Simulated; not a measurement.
Zr2O:

```
Zr O
1.0
     4.87635    0.00000    0.00000
     0.00000    4.87635    0.00000
     0.00000    0.00000    4.87635
Zr O
4 2
Direct
  0.75000 0.75000 0.75000
  0.25000 0.75000 0.25000
  0.75000 0.25000 0.25000
  0.25000 0.25000 0.75000
  0.50000 0.50000 0.50000
  0.00000 0.00000 0.00000
```

The cell comes from a database or a generator and needn't be the stable form of this composition.

```yaml
Program: an electronic-structure code
Task: single point
Functional: PBE
Potentials_or_basis: built-in PAW
Cutoff: "420 eV (not typed: the program's choice for these potentials)"
k_mesh: 6 × 6 × 6
Occupations: fermi-dirac, width 0.05 eV
Spin: no spin polarisation
```

On this cell: pressure -1.9 GPa; largest force zero by symmetry; band gap on the k mesh none (metal or under the smearing width).

The same run follows on a disturbed copy (atoms moved at random, drawn with an rms of 0.05 Å):

```xyz
6
Lattice="4.8763 0.0000 0.0000 0.0000 4.8763 0.0000 0.0000 0.0000 4.8763" Properties=species:S:1:pos:R:3 pbc="T T T"
Zr    3.6332    3.7048    3.6892
Zr    1.2103    3.6371    1.1788
Zr    3.6575    1.2520    1.1956
Zr    1.2543    1.2516    3.6360
O     2.4002    2.4395    2.4509
O     0.0186    0.0096    0.0107
```

Q: What does the disturbed cell give?

A: The energy (extrapolated to zero smearing) moves by +6.2 meV/atom; pressure -1.7 GPa; largest force 0.767 eV/Å; band gap on the k mesh none (metal or under the smearing width).

Forces on the atoms (eV/Å):
```
Zr  -0.109 -0.198 -0.191
Zr   0.121  0.068  0.041
Zr   0.030  0.060  0.015
Zr  -0.388 -0.399  0.528
O    0.530  0.324 -0.271
O   -0.185  0.146 -0.121
```

Stress tensor (GPa, compression positive):
```
-1.72  0.15 -0.24
 0.15 -1.59 -0.93
-0.24 -0.93 -1.71
```

Time and hardware: of two timed runs behind this (PBE single point; inputs of 6 atoms), the shorter needed 3.7 s of wall time and the longer 17 s, on 2 threads of Intel Xeon Platinum 8488C (Sapphire Rapids). Launch command: `dft run input.yaml --threads 2 --pin off --max-ram 5120MiB --backend cpu --events-out ev --progress --plain --runs-dir out`. The hosts were shared with other jobs. The program was a development build.
